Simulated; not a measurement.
**Ga2H3F: a short trajectory**

What does Ga2H3F do in its first 30 fs with a Langevin thermostat, with the temperature set to 1500 K?

Method: revPBE/def2-SVP with D3(BJ) dispersion; program: unnamed code, Gaussian basis.

## 1. The relaxed structure

The geometry comes from an earlier relaxation with PBE0-D4 in a triple-zeta def2 set; it is a stationary point.

SMILES `[F][GaH][GaH2]`, 6 atoms, charge 0, spin multiplicity 1.

Atoms are counted from 1 here; the program's logs count them from 0.

Bond lengths: F1–Ga2 1.773 Å, Ga2–Ga3 2.469 Å, Ga2–H4 1.572 Å, Ga3–H5 1.572 Å, Ga3–H6 1.572 Å. Angles: F1–Ga2–Ga3 111.3°, F1–Ga2–H4 111.3°, Ga3–Ga2–H4 137.5°, Ga2–Ga3–H5 120.9°, Ga2–Ga3–H6 120.9°, H5–Ga3–H6 118.2°.

## 2. Dynamics

The input, in.yaml:

```yaml
crystal:
  periodic: [false, false, false]
  atoms:
    - {symbol: F, position_ang: [-0.551694, -2.287764, 0.558092]}
    - {symbol: Ga, position_ang: [-0.778021, -0.828295, -0.423460]}
    - {symbol: Ga, position_ang: [0.754594, 0.972917, 0.283810]}
    - {symbol: H, position_ang: [-1.899652, -1.036836, -1.504713]}
    - {symbol: H, position_ang: [2.184556, 1.113387, -0.354158]}
    - {symbol: H, position_ang: [0.332318, 2.002591, 1.394229]}
basis:
  gaussian: {orbitals: def2-SVP}
hamiltonian: {xc: {name: revPBE}, dispersion: d3bj}
md: {timestep: 1 fs, n_steps: 30, ensemble: nvt_langevin, temperature: 1500, initial_velocities: maxwell_boltzmann, friction: 0.01, seed: 398}
```

Command:

```sh
$ dft run in.yaml --threads 2 --pin off --events-out ev --progress --plain --max-ram 4352MiB
```

What it wrote:

```text
Functional definition: revPBE
  name "revPBE"
  cite "Zhang & Yang, Phys. Rev. Lett. 80, 890 (1998) doi:10.1103/PhysRevLett.80.890"
  cite "Perdew, Burke & Ernzerhof, Phys. Rev. Lett. 77, 3865 (1996) doi:10.1103/PhysRevLett.77.3865"
  parameter kappa = 1.245
  parameter beta = 0.06672455060314922
  exchange = pbe_x(kappa = kappa, mu = beta*pi^2/3)
  correlation = pbe_c(beta = beta)
1032 factors; their error is unknown
mean field evaluation 1: about -107493.9749 eV, gradient 5.3e1 eV
mean field evaluation 2: about -107381.0510 eV, gradient 2.3e2 eV
mean field evaluation 4: about -107497.9333 eV, gradient 1.5e1 eV
mean field evaluation 8: about -107498.2394 eV, gradient 8.5e-2 eV
mean field evaluation 16: about -107498.1864 eV, gradient 2.8e-5 eV
mean field -107498.18643295 eV, -3950.4854865231 hartree, gradient 2.8e-5 eV, S^2 0.000000; 0 other end points of the search recorded, 0 dependent functions left out
the calculation of the forces begins
reference -107498.18648657 eV, -3950.4854884937 hartree; 37, 37 occupied and 56, 56 virtual orbitals, 1032 factors
md step     0: t =     0.00 fs  T =  1250.0 K  F+E_penalty+E_count = -107498.35898099 eV  E_kin = 0.969450 eV  (25 SCF iters)
these checks for a lower state are left out or cut short: starts, cluster_reference, orbital_swaps, neighbouring_geometries, increment
1032 factors; their error is unknown
mean field -107498.16554176 eV, -3950.4847187860 hartree, gradient 2.2e-5 eV, S^2 0.000000; 0 other end points of the search recorded, 0 dependent functions left out
the calculation of the forces begins
reference -107498.16559527 eV, -3950.4847207523 hartree; 37, 37 occupied and 56, 56 virtual orbitals, 1032 factors
md step     1: t =     1.00 fs  T =  1280.1 K  F+E_penalty+E_count = -107498.33895919 eV  E_kin = 0.992786 eV  (25 SCF iters, 3 dispersion substeps)
these checks for a lower state are left out or cut short: starts, cluster_reference, orbital_swaps, neighbouring_geometries, increment
1032 factors; their error is unknown
mean field -107498.13725818 eV, -3950.4836793836 hartree, gradient 2.1e-5 eV, S^2 0.000000; 0 other end points of the search recorded, 0 dependent functions left out
the calculation of the forces begins
reference -107498.13731155 eV, -3950.4836813451 hartree; 37, 37 occupied and 56, 56 virtual orbitals, 1032 factors
md step     2: t =     2.00 fs  T =  1243.0 K  F+E_penalty+E_count = -107498.31149605 eV  E_kin = 0.964031 eV  (25 SCF iters, 3 dispersion substeps)
[... from here on, the SCF cycles and remarks between the steps are left out ...]
md step     3: t =     3.00 fs  T =  1215.2 K  F+E_penalty+E_count = -107498.27951968 eV  E_kin = 0.942436 eV  (24 SCF iters, 3 dispersion substeps)
md step     4: t =     4.00 fs  T =  1250.1 K  F+E_penalty+E_count = -107498.24249337 eV  E_kin = 0.969539 eV  (25 SCF iters, 3 dispersion substeps)
md step     5: t =     5.00 fs  T =  1331.5 K  F+E_penalty+E_count = -107498.20857639 eV  E_kin = 1.032680 eV  (25 SCF iters, 3 dispersion substeps)
md step     6: t =     6.00 fs  T =  1303.6 K  F+E_penalty+E_count = -107498.17901097 eV  E_kin = 1.011016 eV  (24 SCF iters, 3 dispersion substeps)
md step     7: t =     7.00 fs  T =  1307.4 K  F+E_penalty+E_count = -107498.14753934 eV  E_kin = 1.013934 eV  (25 SCF iters, 3 dispersion substeps)
md step     8: t =     8.00 fs  T =  1282.1 K  F+E_penalty+E_count = -107498.11079790 eV  E_kin = 0.994341 eV  (25 SCF iters, 3 dispersion substeps)
md step     9: t =     9.00 fs  T =  1201.3 K  F+E_penalty+E_count = -107498.07617699 eV  E_kin = 0.931706 eV  (25 SCF iters, 3 dispersion substeps)
md step    10: t =    10.00 fs  T =  1168.5 K  F+E_penalty+E_count = -107498.04972991 eV  E_kin = 0.906220 eV  (25 SCF iters, 3 dispersion substeps)
md step    11: t =    11.00 fs  T =  1121.1 K  F+E_penalty+E_count = -107498.03276991 eV  E_kin = 0.869468 eV  (25 SCF iters, 3 dispersion substeps)
md step    12: t =    12.00 fs  T =  1279.7 K  F+E_penalty+E_count = -107498.02929499 eV  E_kin = 0.992508 eV  (25 SCF iters, 3 dispersion substeps)
md step    13: t =    13.00 fs  T =  1263.2 K  F+E_penalty+E_count = -107498.04027568 eV  E_kin = 0.979659 eV  (25 SCF iters, 3 dispersion substeps)
md step    14: t =    14.00 fs  T =  1253.2 K  F+E_penalty+E_count = -107498.05925731 eV  E_kin = 0.971949 eV  (25 SCF iters, 3 dispersion substeps)
md step    15: t =    15.00 fs  T =  1353.3 K  F+E_penalty+E_count = -107498.07412589 eV  E_kin = 1.049581 eV  (24 SCF iters, 3 dispersion substeps)
md step    16: t =    16.00 fs  T =  1416.6 K  F+E_penalty+E_count = -107498.07399806 eV  E_kin = 1.098658 eV  (25 SCF iters, 3 dispersion substeps)
md step    17: t =    17.00 fs  T =  1364.8 K  F+E_penalty+E_count = -107498.05766182 eV  E_kin = 1.058482 eV  (24 SCF iters, 3 dispersion substeps)
md step    18: t =    18.00 fs  T =  1181.7 K  F+E_penalty+E_count = -107498.03719325 eV  E_kin = 0.916474 eV  (24 SCF iters, 3 dispersion substeps)
md step    19: t =    19.00 fs  T =  1303.6 K  F+E_penalty+E_count = -107498.03710114 eV  E_kin = 1.010988 eV  (25 SCF iters, 3 dispersion substeps)
md step    20: t =    20.00 fs  T =  1391.8 K  F+E_penalty+E_count = -107498.05490789 eV  E_kin = 1.079392 eV  (27 SCF iters, 3 dispersion substeps)
md step    21: t =    21.00 fs  T =  1555.2 K  F+E_penalty+E_count = -107498.06713654 eV  E_kin = 1.206165 eV  (25 SCF iters, 3 dispersion substeps)
md step    22: t =    22.00 fs  T =  1425.8 K  F+E_penalty+E_count = -107498.05747120 eV  E_kin = 1.105831 eV  (25 SCF iters, 3 dispersion substeps)
md step    23: t =    23.00 fs  T =  1510.4 K  F+E_penalty+E_count = -107498.03637251 eV  E_kin = 1.171403 eV  (25 SCF iters, 3 dispersion substeps)
md step    24: t =    24.00 fs  T =  1617.2 K  F+E_penalty+E_count = -107498.00549984 eV  E_kin = 1.254224 eV  (25 SCF iters, 3 dispersion substeps)
md step    25: t =    25.00 fs  T =  1551.7 K  F+E_penalty+E_count = -107497.96167670 eV  E_kin = 1.203448 eV  (25 SCF iters, 3 dispersion substeps)
md step    26: t =    26.00 fs  T =  1504.0 K  F+E_penalty+E_count = -107497.91942390 eV  E_kin = 1.166411 eV  (24 SCF iters, 3 dispersion substeps)
md step    27: t =    27.00 fs  T =  1455.2 K  F+E_penalty+E_count = -107497.88912506 eV  E_kin = 1.128621 eV  (25 SCF iters, 3 dispersion substeps)
md step    28: t =    28.00 fs  T =  1605.1 K  F+E_penalty+E_count = -107497.86961049 eV  E_kin = 1.244872 eV  (25 SCF iters, 3 dispersion substeps)
md step    29: t =    29.00 fs  T =  1559.3 K  F+E_penalty+E_count = -107497.85331976 eV  E_kin = 1.209294 eV  (25 SCF iters, 3 dispersion substeps)
these checks for a lower state are left out or cut short: starts, cluster_reference, orbital_swaps, neighbouring_geometries, increment
1032 factors; their error is unknown
mean field -107497.65082575 eV, -3950.4658033215 hartree, gradient 3.3e-5 eV, S^2 0.000000; 0 other end points of the search recorded, 0 dependent functions left out
the calculation of the forces begins
reference -107497.65087784 eV, -3950.4658052357 hartree; 37, 37 occupied and 56, 56 virtual orbitals, 1032 factors
1032 factors; their error is unknown
mean field evaluation 192: about -107497.6986 eV, gradient 7.3e-1 eV
mean field -107497.65082575 eV, -3950.4658033215 hartree, gradient 3.3e-5 eV, S^2 0.000000; 1 other end points of the search recorded, 0 dependent functions left out
the calculation of the forces begins
reference -107497.65087784 eV, -3950.4658052357 hartree; 37, 37 occupied and 56, 56 virtual orbitals, 1032 factors
md step    30: t =    30.00 fs  T =  1647.5 K  F+E_penalty+E_count = -107497.83228679 eV  E_kin = 1.277710 eV  (28 SCF iters, 3 dispersion substeps)
Total energy: -107497.83233888 eV, -3950.4724738059 hartree
Atom 0 at    -0.233830    -2.086271     0.592813 Å, force    -0.235004     1.191076    -0.867481 eV/Å
Atom 1 at    -0.792110    -0.632806    -0.533326 Å, force    -0.805761    -2.059059     0.894457 eV/Å
Atom 2 at     0.793408     0.726842     0.405369 Å, force     2.621246     1.005919     0.106606 eV/Å
Atom 3 at    -2.259268    -0.964844    -0.922929 Å, force    -0.319261    -0.065955    -0.510780 eV/Å
Atom 4 at     2.452345     0.581407    -0.069405 Å, force    -1.314804     0.134824     0.458627 eV/Å
Atom 5 at     0.420749     1.758412     1.576174 Å, force     0.053583    -0.206806    -0.081428 eV/Å
Dipole moment:    -0.136492     0.439515    -0.367352 e Å
```

Wall time 38 s (2 threads of Arm Neoverse V1, shared host); peak memory 0.35 GiB.

## 3. The trajectory

Every 2 steps, with energies from the start:

```tsv
time (fs)	T (K)	potential (meV)	Ga3–H5 (Å)
0.0	1250	0.0	1.572
2.0	1243	47.5	1.540
4.0	1250	116.5	1.543
6.0	1304	180.0	1.574
8.0	1282	248.2	1.615
10.0	1168	309.3	1.650
12.0	1280	329.7	1.661
14.0	1253	299.7	1.620
16.0	1417	285.0	1.547
18.0	1182	321.8	1.487
20.0	1392	304.1	1.491
22.0	1426	301.5	1.530
24.0	1617	353.5	1.600
26.0	1504	439.6	1.675
28.0	1605	489.4	1.730
30.0	1647	526.7	1.732
```

Positions (Å) and forces (eV/Å) at 30.0 fs:

```xyz
6

F    -0.234   -2.086    0.593   -0.235    1.191   -0.867
Ga   -0.792   -0.633   -0.533   -0.806   -2.059    0.894
Ga    0.793    0.727    0.405    2.621    1.006    0.107
H    -2.259   -0.965   -0.923   -0.319   -0.066   -0.511
H     2.452    0.581   -0.069   -1.315    0.135    0.459
H     0.421    1.758    1.576    0.054   -0.207   -0.081
```

## 4. What came out

```
                         quantity                             value
                           length                30 steps of 1.0 fs
temperature, first and last frame                      1250, 1647 K
         temperature, second half  mean 1465 K, from 1182 to 1647 K
           swing of the potential                           527 meV
                  range of Ga3–H5                  1.481 to 1.740 Å
```

The first value differs from the one set because the log counts other degrees of freedom than the draw of velocities did. Ga3–H5 swings most, by 0.26 Å; no bond breaks. A run of 30 fs gives no averages.
